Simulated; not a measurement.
# TaSiH4: one candidate of a structure search, part 2 of 2

Aim: relax a trial structure of TaSiH4 and see where it ends.

DFT PBE, scalar-relativistic, plane waves, PAW. Earlier steps stand in the parts before.

### 4 Full relaxation

The end of the coarse run is made exact in the group found at a tolerance of 0.06 Å and reduced to its primitive cell.

Input file input.yaml:

```yaml
crystal:
  lattice:
    - [3.0342348687, 0.0, 0.0]
    - [0.0, 3.332045748, 0.0]
    - [0.0, 0.0, 4.5508678997]
  atoms:
    - { symbol: Ta, position: [0.0, 0.5, 0.5] }
    - { symbol: Si, position: [0.0, 0.0, 0.0] }
    - { symbol: H, position: [0.5, 0.0, 0.4021971936] }
    - { symbol: H, position: [0.5, 0.5, 0.7728200363] }
    - { symbol: H, position: [0.5, 0.5, 0.2271799637] }
    - { symbol: H, position: [0.5, 0.0, 0.5978028064] }
basis:
  ecutwfc: 420
kpoints:
  mp_grid: { grid: [12, 12, 8] }
hamiltonian:
  xc: pbe
scf:
  occupations: { method: gaussian, width: 0.1 }
output:
  forces: true
  stress: true
  eigenvalues: true
relax:
  adjacent_minimum: "off"
  f_tol: 0.01
  max_steps: 80
  cell: { stress_tol: 0.05 }
```

Command:

```bash
dft run input.yaml --threads 1 --pin off --max-ram 2560MiB --backend cpu --events-out ev --progress --plain --runs-dir out
```

Log:

```text
Warning: RAYON_NUM_THREADS=1 ignored (pool sized by the plan → 1); use --threads N
Engine: dft, aarch64-unknown-linux-gnu
Pseudopotentials: kind: paw
Pseudopotential: Ta, paw, valence charge 13, recommended cutoff 420 eV (normal), Ta.paw
Pseudopotential: Si, paw, valence charge 4, recommended cutoff 420 eV (normal), Si.paw
Pseudopotential: H, paw, valence charge 1, recommended cutoff 420 eV (normal), H.paw
Functional definition: PBE
  parameter kappa = 0.804
  parameter beta = 0.06672455060314922
  exchange = pbe_x(kappa = kappa, mu = beta*pi^2/3)
  correlation = pbe_c(beta = beta)
Crystal: 6 atoms, lattice volume = 46.010 Å³
Basis set: ecut = 420 eV, 895 PW (Γ), exchange–correlation on 48×48×64 points (8 copies of the dense FFT grid, shifted against one another)
Bands: 17, of which v1, the nominal top of the filled ones, is band 11 counted from 1 (10 counted from 0)
Symmetry: 8 space group operations
Space group: Pmmm (ITA 47), of the structure as read, at distance tolerance 3.6e-5 Å
k-points: 245 of 1152
Non-local potential: Ta, projectors of the file, l = 0: 3, l = 1: 2, l = 2: 2, l = 3: 1
Non-local potential: Si, projectors of the file, l = 0: 2, l = 1: 2, l = 2: 2
Non-local potential: H, projectors of the file, l = 0: 2, l = 1: 1
PAW form: soft (Blöchl's): semilocal exchange-correlation on the pseudo side does not see the compensation charge
PAW one-centre angular grid: Ta, 590 points (default); XC on 64 Gauss nodes
PAW one-centre angular grid: Si, 110 points (default); XC on 64 Gauss nodes
PAW one-centre angular grid: H, 110 points (default); XC on 64 Gauss nodes
Initial density: superposition of atomic densities (neutral atoms: chi_scale 0, normalization atom), corrected by the library's trained network
Initial wavefunctions: pseudopotential atomic-orbital guess
Functional: x = pbe(κ = 0.804, μ = 0.2195149727645171), c = pbe(β = 0.06672455060314922)
SCF iter   1: F=—  HF=-10628.885078 eV  |F-HF|=—  |Δ(HF+E_count)|=         —  Δρ=9.56e-3  dr2=6.93e-2  ethr=1.77e-3  ⟨swp⟩=5.1  Hψ=23001  notcnv=0  defer=2
preconditioner: auto → Kerker (q_TF=auto, 2.394 Å⁻¹)  [metal: Δε(μ)=0.002 eV  Ē_g=8.934 eV  σ=0.100 eV  W_gap=0.01  n_scr=10 (ndim 8)  ℏωp=19.7 eV  f_vac=0.000  D(μ)=1.40/eV (n_scr^D=10)]
SCF iter   2: F=—  HF=-10628.876848 eV  |F-HF|=—  |Δ(HF+E_count)|=   8.23e-3  Δρ=4.98e-3  dr2=1.19e-2  ethr=3.30e-4  ⟨swp⟩=1.0  Hψ=6125  notcnv=0  defer=2
SCF iter   3: F=—  HF=-10628.875674 eV  |F-HF|=—  |Δ(HF+E_count)|=   1.17e-3  Δρ=1.40e-3  dr2=8.04e-4  ethr=5.66e-5  ⟨swp⟩=1.2  Hψ=3891  notcnv=0  defer=2
SCF iter   4: F=—  HF=-10628.875608 eV  |F-HF|=—  |Δ(HF+E_count)|=   6.58e-5  Δρ=1.91e-4  dr2=1.48e-5  ethr=3.83e-6  ⟨swp⟩=1.6  Hψ=4353  notcnv=0  defer=2
SCF iter   5: F=—  HF=-10628.875613 eV  |F-HF|=—  |Δ(HF+E_count)|=   5.20e-6  Δρ=3.82e-5  dr2=6.08e-7  ethr=7.03e-8  ⟨swp⟩=2.2  Hψ=5161  notcnv=0  defer=2
SCF iter   6: F=-10628.875613 eV  HF=-10628.875613 eV  |F-HF|=6.96e-9  |Δ(HF+E_count)|=   6.19e-8  Δρ=6.81e-6  dr2=2.86e-8  ethr=4.76e-10  ⟨swp⟩=8.5  Hψ=18722  notcnv=0
SCF 1 converged in 6 iterations: F = -10628.875613 eV  dr2 = 2.86e-8
relax step   1: F+E_penalty+E_count = -10628.87561342 eV  Δ(F+E_penalty+E_count) = +0.000e0 eV  max|allowed force component| = 5.904e-2 eV/Å  Δτ_max = 0.0000 Å  P = -0.063 GPa  Ω = 46.010 Å³  (6 SCF iters, dr2 threshold 1.00e-7 eV, accepted)
Crystal: 6 atoms, lattice volume = 46.091 Å³
Basis set: ecut = 420 eV, 903 PW (Γ), exchange–correlation on 48×48×64 points (8 copies of the dense FFT grid, shifted against one another)
Initial density: handed on by an earlier stage of this run
Initial wavefunctions: those handed on with the density
iter 1 solved again at ethr=2.16e-5 eV; its pass at ethr=3.10e-3 eV (dr2=4.53e-3 eV) is discarded
SCF iter   1: F=—  HF=-10628.876195 eV  |F-HF|=—  |Δ(HF+E_count)|=         —  Δρ=2.33e-3  dr2=3.74e-3  ethr=2.16e-5  ⟨swp⟩=1.0  Hψ=24858  notcnv=0
preconditioner: auto → Kerker (q_TF=auto, 2.393 Å⁻¹)  [metal: Δε(μ)=0.009 eV  Ē_g=8.896 eV  σ=0.100 eV  W_gap=0.05  n_scr=10 (ndim 8)  ℏωp=19.7 eV  f_vac=0.000  D(μ)=1.36/eV (n_scr^D=6)]
SCF iter   2: F=—  HF=-10628.875572 eV  |F-HF|=—  |Δ(HF+E_count)|=   6.22e-4  Δρ=1.13e-3  dr2=6.90e-4  ethr=1.78e-5  ⟨swp⟩=1.0  Hψ=4165  notcnv=0
SCF iter   3: F=—  HF=-10628.875404 eV  |F-HF|=—  |Δ(HF+E_count)|=   1.68e-4  Δρ=3.08e-4  dr2=6.37e-5  ethr=3.29e-6  ⟨swp⟩=1.0  Hψ=4194  notcnv=0
SCF iter   4: F=—  HF=-10628.875391 eV  |F-HF|=—  |Δ(HF+E_count)|=   1.30e-5  Δρ=7.11e-5  dr2=2.01e-6  ethr=3.03e-7  ⟨swp⟩=2.3  Hψ=5348  notcnv=0
SCF iter   5: F=-10628.875391 eV  HF=-10628.875391 eV  |F-HF|=8.70e-8  |Δ(HF+E_count)|=   2.52e-7  Δρ=1.28e-5  dr2=1.33e-7  ethr=2.86e-9  ⟨swp⟩=5.3  Hψ=18389  notcnv=0
SCF 2 converged in 5 iterations: F = -10628.875391 eV  dr2 = 1.33e-7
relax step   2: F+E_penalty+E_count = -10628.87539065 eV  Δ(F+E_penalty+E_count) = +2.228e-4 eV  max|allowed force component| = 1.934e-2 eV/Å  Δτ_max = 0.0075 Å  P = -0.003 GPa  Ω = 46.091 Å³  energy of the carried Pulay correction = -1.035e-4 eV  (5 SCF iters, dr2 threshold 6.00e-7 eV, rejected (line search))
Crystal: 6 atoms, lattice volume = 46.092 Å³
iter 1 solved again at ethr=4.26e-6 eV; its pass at ethr=3.10e-3 eV (dr2=8.95e-4 eV) is discarded
SCF iter   1: F=—  HF=-10628.877481 eV  |F-HF|=—  |Δ(HF+E_count)|=         —  Δρ=1.29e-3  dr2=1.09e-3  ethr=4.26e-6  ⟨swp⟩=2.0  Hψ=24118  notcnv=0
preconditioner: auto → Kerker (q_TF=auto, 2.393 Å⁻¹)  [metal: Δε(μ)=0.009 eV  Ē_g=8.894 eV  σ=0.100 eV  W_gap=0.05  n_scr=10 (ndim 8)  ℏωp=19.7 eV  f_vac=0.000  D(μ)=1.43/eV (n_scr^D=10)]
SCF iter   2: F=—  HF=-10628.877316 eV  |F-HF|=—  |Δ(HF+E_count)|=   1.65e-4  Δρ=6.21e-4  dr2=1.84e-4  ethr=4.26e-6  ⟨swp⟩=1.1  Hψ=4206  notcnv=0
SCF iter   3: F=—  HF=-10628.877276 eV  |F-HF|=—  |Δ(HF+E_count)|=   4.03e-5  Δρ=1.81e-4  dr2=2.17e-5  ethr=8.79e-7  ⟨swp⟩=1.1  Hψ=4225  notcnv=0
SCF iter   4: F=—  HF=-10628.877273 eV  |F-HF|=—  |Δ(HF+E_count)|=   3.30e-6  Δρ=4.51e-5  dr2=9.59e-7  ethr=1.03e-7  ⟨swp⟩=2.3  Hψ=5261  notcnv=0
SCF iter   5: F=—  HF=-10628.877272 eV  |F-HF|=—  |Δ(HF+E_count)|=   2.88e-7  Δρ=1.06e-5  dr2=8.44e-8  ethr=4.56e-9  ⟨swp⟩=2.3  Hψ=6317  notcnv=0
SCF iter   6: F=—  HF=-10628.877272 eV  |F-HF|=—  |Δ(HF+E_count)|=   4.94e-9  Δρ=2.24e-6  dr2=4.77e-9  ethr=4.02e-10  ⟨swp⟩=1.8  Hψ=4948  notcnv=0
SCF iter   7: F=-10628.877272 eV  HF=-10628.877272 eV  |F-HF|=2.55e-11  |Δ(HF+E_count)|=  4.00e-10  Δρ=2.92e-7  dr2=4.89e-11  ethr=1.00e-12  ⟨swp⟩=3.8  Hψ=16659  notcnv=0
SCF 3 converged in 7 iterations: F = -10628.877272 eV  dr2 = 4.89e-11
relax step   3: F+E_penalty+E_count = -10628.87727224 eV  Δ(F+E_penalty+E_count) = -1.659e-3 eV  max|allowed force component| = 1.638e-2 eV/Å  Δτ_max = 0.0038 Å  P = -0.012 GPa  Ω = 46.092 Å³  energy of the carried Pulay correction = -1.050e-4 eV  (7 SCF iters, accepted)
Crystal: 6 atoms, lattice volume = 46.040 Å³
iter 1 solved again at ethr=8.82e-8 eV; its pass at ethr=3.10e-3 eV (dr2=1.85e-5 eV) is discarded
SCF iter   1: F=—  HF=-10628.877404 eV  |F-HF|=—  |Δ(HF+E_count)|=         —  Δρ=2.78e-4  dr2=1.80e-5  ethr=8.82e-8  ⟨swp⟩=2.0  Hψ=23017  notcnv=0
preconditioner: auto → Kerker (q_TF=auto, 2.394 Å⁻¹)  [metal: Δε(μ)=0.012 eV  Ē_g=8.902 eV  σ=0.100 eV  W_gap=0.07  n_scr=10 (ndim 8)  ℏωp=19.7 eV  f_vac=0.000  D(μ)=1.41/eV (n_scr^D=10)]
SCF iter   2: F=—  HF=-10628.877407 eV  |F-HF|=—  |Δ(HF+E_count)|=   2.89e-6  Δρ=1.62e-4  dr2=6.06e-6  ethr=8.57e-8  ⟨swp⟩=1.0  Hψ=4165  notcnv=0
SCF iter   3: F=—  HF=-10628.877406 eV  |F-HF|=—  |Δ(HF+E_count)|=   1.45e-6  Δρ=1.33e-5  dr2=1.26e-7  ethr=2.88e-8  ⟨swp⟩=1.4  Hψ=4511  notcnv=0
SCF iter   4: F=-10628.877406 eV  HF=-10628.877406 eV  |F-HF|=4.37e-11  |Δ(HF+E_count)|=   4.13e-8  Δρ=6.50e-6  dr2=1.59e-8  ethr=7.99e-11  ⟨swp⟩=4.8  Hψ=13159  notcnv=0
SCF 4 converged in 4 iterations: F = -10628.877406 eV  dr2 = 1.59e-8
relax step   4: F+E_penalty+E_count = -10628.87740551 eV  Δ(F+E_penalty+E_count) = -1.333e-4 eV  max|allowed force component| = 3.232e-3 eV/Å  Δτ_max = 0.0044 Å  P = +0.041 GPa  Ω = 46.040 Å³  energy of the carried Pulay correction = -3.845e-5 eV  (4 SCF iters, dr2 threshold 1.68e-8 eV, accepted)
Crystal: 6 atoms, lattice volume = 46.065 Å³
iter 1 solved again at ethr=1.22e-8 eV; its pass at ethr=3.10e-3 eV (dr2=2.57e-6 eV) is discarded
SCF iter   1: F=—  HF=-10628.877372 eV  |F-HF|=—  |Δ(HF+E_count)|=         —  Δρ=9.03e-5  dr2=2.61e-6  ethr=1.22e-8  ⟨swp⟩=2.0  Hψ=23012  notcnv=0
preconditioner: auto → Kerker (q_TF=auto, 2.393 Å⁻¹)  [metal: Δε(μ)=0.012 eV  Ē_g=8.898 eV  σ=0.100 eV  W_gap=0.07  n_scr=10 (ndim 8)  ℏωp=19.7 eV  f_vac=0.000  D(μ)=1.41/eV (n_scr^D=10)]
SCF iter   2: F=—  HF=-10628.877374 eV  |F-HF|=—  |Δ(HF+E_count)|=   1.74e-6  Δρ=4.86e-5  dr2=7.62e-7  ethr=1.22e-8  ⟨swp⟩=1.0  Hψ=4166  notcnv=0
SCF iter   3: F=-10628.877373 eV  HF=-10628.877373 eV  |F-HF|=1.07e-10  |Δ(HF+E_count)|=   1.96e-7  Δρ=4.34e-6  dr2=6.55e-9  ethr=4.27e-11  ⟨swp⟩=3.5  Hψ=16042  notcnv=0
SCF 5 converged in 3 iterations: F = -10628.877373 eV  dr2 = 6.55e-9
relax step   5: F+E_penalty+E_count = -10628.87737339 eV  Δ(F+E_penalty+E_count) = +3.213e-5 eV  max|allowed force component| = 6.055e-3 eV/Å  Δτ_max = 0.0003 Å  P = -0.046 GPa  Ω = 46.065 Å³  energy of the carried Pulay correction = -7.059e-5 eV  (3 SCF iters, dr2 threshold 8.98e-9 eV, accepted)
Crystal: 6 atoms, lattice volume = 46.055 Å³
iter 1 solved again at ethr=4.78e-9 eV; its pass at ethr=3.10e-3 eV (dr2=1.00e-6 eV) is discarded
SCF iter   1: F=—  HF=-10628.877388 eV  |F-HF|=—  |Δ(HF+E_count)|=         —  Δρ=5.00e-5  dr2=1.03e-6  ethr=4.78e-9  ⟨swp⟩=2.6  Hψ=22826  notcnv=0
preconditioner: auto → Kerker (q_TF=auto, 2.394 Å⁻¹)  [metal: Δε(μ)=0.012 eV  Ē_g=8.900 eV  σ=0.100 eV  W_gap=0.07  n_scr=10 (ndim 8)  ℏωp=19.7 eV  f_vac=0.000  D(μ)=1.41/eV (n_scr^D=10)]
SCF iter   2: F=—  HF=-10628.877390 eV  |F-HF|=—  |Δ(HF+E_count)|=   1.98e-6  Δρ=2.72e-5  dr2=2.72e-7  ethr=4.78e-9  ⟨swp⟩=1.0  Hψ=4169  notcnv=0
SCF iter   3: F=-10628.877390 eV  HF=-10628.877390 eV  |F-HF|=2.88e-9  |Δ(HF+E_count)|=   7.52e-8  Δρ=2.88e-6  dr2=5.00e-9  ethr=3.72e-11  ⟨swp⟩=3.4  Hψ=15884  notcnv=0
SCF 6 converged in 3 iterations: F = -10628.877390 eV  dr2 = 5.00e-9
relax step   6: F+E_penalty+E_count = -10628.87738996 eV  Δ(F+E_penalty+E_count) = -1.657e-5 eV  max|allowed force component| = 1.387e-4 eV/Å  Δτ_max = 0.0002 Å  P = +0.001 GPa  Ω = 46.055 Å³  energy of the carried Pulay correction = -5.733e-5 eV  (3 SCF iters, dr2 threshold 7.82e-9 eV, accepted)
Initial wavefunctions: pseudopotential atomic-orbital guess (no wavefunctions were taken with the density)
iter 1 solved again at ethr=1.98e-8 eV; its pass at ethr=3.10e-3 eV (dr2=4.17e-6 eV) is discarded
SCF iter   1: F=—  HF=-10628.877356 eV  |F-HF|=—  |Δ(HF+E_count)|=         —  Δρ=1.45e-4  dr2=2.24e-7  ethr=1.98e-8  ⟨swp⟩=3.1  Hψ=33834  notcnv=0
SCF iter   2: F=—  HF=-10628.877378 eV  |F-HF|=—  |Δ(HF+E_count)|=   2.28e-5  Δρ=7.35e-5  dr2=5.85e-8  ethr=1.07e-9  ⟨swp⟩=1.9  Hψ=5487  notcnv=0
SCF iter   3: F=—  HF=-10628.877386 eV  |F-HF|=—  |Δ(HF+E_count)|=   7.43e-6  Δρ=7.28e-7  dr2=1.40e-10  ethr=2.78e-10  ⟨swp⟩=2.6  Hψ=5403  notcnv=0
SCF iter   4: F=-10628.877386 eV  HF=-10628.877386 eV  |F-HF|=5.46e-11  |Δ(HF+E_count)|=  5.46e-11  Δρ=3.42e-7  dr2=2.20e-11  ethr=1.00e-12  ⟨swp⟩=4.7  Hψ=13679  notcnv=0
SCF 7 converged in 4 iterations: F = -10628.877386 eV  dr2 = 2.20e-11
relax step   7: F+E_penalty+E_count = -10628.87738593 eV  Δ(F+E_penalty+E_count) = +4.026e-6 eV  max|allowed force component| = 9.320e-5 eV/Å  Δτ_max = 0.0000 Å  P = +0.001 GPa  Ω = 46.055 Å³  stress off target by 1.27e-2 GPa  SCF on the basis re-selected at this cell (its energy is not comparable with the rows above)  (4 SCF iters)
basis re-selected at this cell: Δ(F+E_penalty+E_count) = +4.026e-6 eV, ΔP = +0.000 GPa vs the last step (what re-selecting the basis moved, of the pressure what is left beyond the Pulay correction that the steps carried, after the strain that the cell walked since its last selection, with what the two solves' SCF thresholds leave and, on support functions, any second-order correction that the steps lacked; it is no measure of the basis error at this ecutwfc). This SCF's stress stands 1.27e-2 GPa from its target on what of the cell is left free (relax.cell.stress_tol is 5.00e-2 GPa) and its largest allowed force component is 9.32e-5 eV/Å (relax.f_tol is 1.00e-2 eV/Å): within both
SCF converged after 4 iterations
Free energy (F): -10628.877386 eV
Harris-Foulkes:  -10628.877386 eV  (|F-HF|=5.46e-11)
Internal energy: -10628.870335 eV  (E = F + TS)
E sigma→0 (E₀):  -10628.873861 eV
Entropy (-TS):   -0.007051 eV (-1.175 meV/atom)
Fermi energy:    11.890184 eV
--- Per-component energies (eV) ---
  E_band       = -166.057278
  E_kinetic    = 460.985517
  E_local      = -946.054729  (includes V_loc(G=0)·N_el)
  E_nonlocal   = 45.372768
  E_hartree    = 344.899717
  E_xc         = -310.474561
  E_vxc        = -298.668493  (∫ρ·V_xc dr)
  E_paw        = -8910.799323  (= ΣΔE_a)
  E_vpaw       = -117.487203  (= ΣTr[D̂ρ^β])
  E_aug_tail   = -0.004549  (compensation charges beyond the density's cutoff)
  E_ewald      = -1312.795174
  E_smearing   = -0.007051  (= −TS)
  E_closure    = -0.000000  (closes the sum)
  Σ components = -10628.877386   (vs F -10628.877386, Δ=0.00e0)
--- Forces (eV/Å), atoms counted from 1 ---
  atom   1  Ta    -0.00000000    -0.00000000     0.00000000
  atom   2  Si     0.00000000    -0.00000000     0.00000000
  atom   3  H     -0.00000000    -0.00000000    -0.00009320
  atom   4  H      0.00000000     0.00000000     0.00005713
  atom   5  H     -0.00000000    -0.00000000    -0.00005713
  atom   6  H      0.00000000     0.00000000     0.00009320
  max |Σ_I F_I| component: 1.36e-20 eV/Å
--- Stress (GPa, compression-positive) ---
        0.003059       0.000000      -0.000000
        0.000000      -0.012664      -0.000000
       -0.000000      -0.000000       0.012429
  P = ⅓ Tr σ = 0.0009 GPa (0.009 kbar)
--- Band table (eV; the first three rows and the last of 245) ---
  k-point 0: bands = ["-56.5847", "-23.1072", "-23.0692", "-22.9195", "-1.6578", "3.8375", "6.2181", "6.8753", "12.0339", "13.1893", "13.1902", "13.6160", "14.3437", "14.3534", "15.1377", "15.5867", "17.7688"]
  k-point 1: bands = ["-56.5847", "-23.1072", "-23.0705", "-22.9195", "-1.5529", "3.3901", "6.4213", "7.1506", "11.6043", "13.0319", "13.1111", "13.8256", "14.3577", "14.7586", "15.2022", "15.8984", "18.1476"]
  k-point 2: bands = ["-56.5846", "-23.1071", "-23.0736", "-22.9194", "-1.2561", "2.5208", "6.6420", "7.8818", "11.0604", "12.3511", "12.7376", "14.3681", "14.9757", "15.0696", "15.5363", "16.6431", "17.3334"]
  k-point 244: bands = ["-56.5527", "-23.4208", "-23.2316", "-22.9821", "1.3291", "4.8525", "5.6571", "8.1926", "8.4549", "10.0167", "10.5159", "11.7612", "14.9196", "15.4473", "16.4581", "16.6250", "18.2358"]
--- Relaxed structure (6 steps of the walk, 5 accepted, 1 SCFs on fresh bases) ---
  F+E_penalty+E_count = -10628.87738593 eV   max|allowed force component| = 9.320e-5 eV/Å   (the final SCF, on the basis selected at the relaxed cell)
  cell:  # Å, volume = 46.0548 Å³
    - [3.0315694950979344, 0.0, 0.0]
    - [0.0, 3.35627249360127, 0.0]
    - [0.0, 0.0, 4.526369299233074]
  atoms:
    - { symbol: Ta, position: [1.785187437025877e-35, 0.5000000000000001, 0.5000000000000001] }
    - { symbol: Si, position: [-1.3884791176867931e-35, 4.816685429022197e-36, 1.0919367616785382e-20] }
    - { symbol: H, position: [0.5, -9.633370858044396e-36, 0.4013169841189347] }
    - { symbol: H, position: [0.5, 0.5000000000000001, 0.7728454762132787] }
    - { symbol: H, position: [0.5, 0.5000000000000001, 0.22715452378672132] }
    - { symbol: H, position: [0.5, -9.633370858044396e-36, 0.5986830158810654] }
```

Wall time 57 s (1 thread of Arm Neoverse V2, shared host); peak memory 0.46 GiB.

Step by step:

```csv
step,E - E(step 1) (eV/cell),largest force component (eV/Å),pressure (GPa),volume (Å³)
1,0.0000,0.0590,-0.06,46.01
2,0.0002,0.0193,0.00,46.09
3,-0.0017,0.0164,-0.01,46.09
4,-0.0018,0.0032,0.04,46.04
5,-0.0018,0.0061,-0.05,46.07
6,-0.0018,0.0001,0.00,46.05
7,-0.0018,0.0001,0.00,46.05
```

Step 1 is the start. Step 7 repeats the geometry before it on a plane-wave basis chosen anew for that cell, so its energy need not be comparable with the rows above. Step 2 was tried and not accepted.

|  | before | after | change |
| --- | --- | --- | --- |
| a (Å) | 3.034 | 3.032 | -0.1 % |
| b (Å) | 3.332 | 3.356 | +0.7 % |
| c (Å) | 4.551 | 4.526 | -0.5 % |
| volume (Å³/atom) | 7.67 | 7.68 | +0.1 % |
| shortest distance (Å) | 0.890 | 0.893 | +0.4 % |
| space group (0.01 Å) | Pmmm | Pmmm | same |

The run keeps the 8 symmetry operations of the start, so it could not have lowered the symmetry.

### 5 What came out

What follows sums up all 2 parts. Changes of volume or cell count from the first structure of part 1.

| quantity | value |
| --- | --- |
| symmetry at the end (tolerance 0.05 Å) | space group Pmmm (No. 47) |
| conventional cell | a = 3.032 Å, b = 3.356 Å, c = 4.526 Å, α = 90.00°, β = 90.00°, γ = 90.00° |
| volume | 7.68 Å³/atom |
| energy over the elements (uncorrected; H, N, O, F and Cl as molecules) | +0.45 eV/atom |
| gap on the mesh | none (metal) |

The space group Pmmm (No. 47) is kept, and the volume per atom shrinks by 18.4 % from the first guess. The formation energy is positive, so the separate elements lie lower. No finished test with a distortion of lower symmetry is shown, so the end may be a saddle point. Spin-orbit coupling is left out for Ta.
